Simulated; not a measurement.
**Excited configurations of Kr⁺**

How tightly is the outer electron of Kr⁺ held in higher orbitals? Ground state, ion and excited configurations are run in turn.

The numbers are computed with a radial shooting solver on a logarithmic mesh, Libxc functionals (Dirac Kohn-Sham, BLYP, spin-unpolarised, spherical densities, finite nucleus; open shells fill j = l - 1/2 first), except any that are marked as measured or tabulated.

3 further runs of the same task are left out: 3 that didn't finish.

**1. Starting point**

- element: krypton (Z = 36)
- charge: +1
- electrons: 35
- configuration: [Ar] 3d10 4s2 4p5
- nuclear rms radius: 4.1884 fm

**2. Ground configuration: [Ar] 3d10 4s2 4p5**

Input:

```text
Z 36
configuration [Ar] 3d10 4s2 4p5
relativity Dirac
functional b88,lyp
spin unpolarised
j_filling energy
nucleus finite rms 4.1884 fm
c 137.035999084
```

**3. The ion: [Ar] 3d10 4s2 4p4**

Settings, as their differences from step 2:

```diff
@@ -1,3 +1,3 @@
 Z 36
-configuration [Ar] 3d10 4s2 4p5
+configuration [Ar] 3d10 4s2 4p4
 relativity Dirac
```

**4. Outer electron in 4d: [Ar] 3d10 4s2 4p4 4d1**

Settings, as their differences from step 3:

```diff
@@ -1,3 +1,3 @@
 Z 36
-configuration [Ar] 3d10 4s2 4p4
+configuration [Ar] 3d10 4s2 4p4 4d1
 relativity Dirac
```

**5. Outer electron in 4f: [Ar] 3d10 4s2 4p4 4f1**

Settings, as their differences from step 4:

```diff
@@ -1,3 +1,3 @@
 Z 36
-configuration [Ar] 3d10 4s2 4p4 4d1
+configuration [Ar] 3d10 4s2 4p4 4f1
 relativity Dirac
```

**6. Outer electron in 5s: [Ar] 3d10 4s2 4p4 5s1**

Settings, as their differences from step 5:

```diff
@@ -1,3 +1,3 @@
 Z 36
-configuration [Ar] 3d10 4s2 4p4 4f1
+configuration [Ar] 3d10 4s2 4p4 5s1
 relativity Dirac
```

**7. Outer electron in 5d: [Ar] 3d10 4s2 4p4 5d1**

Settings, as their differences from step 6:

```diff
@@ -1,3 +1,3 @@
 Z 36
-configuration [Ar] 3d10 4s2 4p4 5s1
+configuration [Ar] 3d10 4s2 4p4 5d1
 relativity Dirac
```

**8. Outer electron in 6s: [Ar] 3d10 4s2 4p4 6s1**

Settings, as their differences from step 7:

```diff
@@ -1,3 +1,3 @@
 Z 36
-configuration [Ar] 3d10 4s2 4p4 5d1
+configuration [Ar] 3d10 4s2 4p4 6s1
 relativity Dirac
```

**9. Outer electron in 6p: [Ar] 3d10 4s2 4p4 6p1**

Settings, as their differences from step 8:

```diff
@@ -1,3 +1,3 @@
 Z 36
-configuration [Ar] 3d10 4s2 4p4 6s1
+configuration [Ar] 3d10 4s2 4p4 6p1
 relativity Dirac
```

**10. Outer electron in 6d: [Ar] 3d10 4s2 4p4 6d1**

Settings, as their differences from step 9:

```diff
@@ -1,3 +1,3 @@
 Z 36
-configuration [Ar] 3d10 4s2 4p4 6p1
+configuration [Ar] 3d10 4s2 4p4 6d1
 relativity Dirac
```

**11. Outer electron in 7s: [Ar] 3d10 4s2 4p4 7s1**

Settings, as their differences from step 10:

```diff
@@ -1,3 +1,3 @@
 Z 36
-configuration [Ar] 3d10 4s2 4p4 6d1
+configuration [Ar] 3d10 4s2 4p4 7s1
 relativity Dirac
```

What does the calculation give? Wanted: for each run, outer orbital; excitation; binding; n*; quantum defect; <r>.

The runs gave:

| outer orbital | excitation (eV) | binding (eV) | n* | quantum defect | <r> (bohr) |
| --- | --- | --- | --- | --- | --- |
| 4d | 16.143 | 8.578 | 2.519 | 1.481 | 3.408 |
| 4f | 21.281 | 3.441 | 3.977 | 0.023 | 8.586 |
| 5s | 14.442 | 10.279 | 2.301 | 2.699 | 4.167 |
| 5d | 20.269 | 4.452 | 3.496 | 1.504 | 7.961 |
| 6s | 19.557 | 5.165 | 3.246 | 2.754 | 8.206 |
| 6p | 20.481 | 4.241 | 3.582 | 2.418 | 9.546 |
| 6d | 21.899 | 2.823 | 4.391 | 1.609 | 13.53 |
| 7s | 21.574 | 3.148 | 4.158 | 2.842 | 13.47 |

In words: Binding is E(ion) − E, and n* = 2/√(2·binding) in atomic units. The Δ-SCF energy to the ion that was run is 24.722 eV (NIST's first ionisation energy, to the ion's ground state: 24.360 eV, measured). Mean quantum defects: d 1.53, f 0.02, s 2.77, p 2.42. They fall with l, since high-l orbitals stay out of the core. Self-interaction in the functional shifts them, so they are the method's values and not measured ones. Spin polarisation and multiplet splitting are left out, so open shells lie too high by an amount that depends on their filling.

**Sources of the measured values.**

From NIST: ionisation energy of Kr⁺ 24.3598 eV.

Timing: 10 timed runs behind this took 0.16 to 0.54 s of wall time each (median 0.3 s), on one thread (processor not recorded).
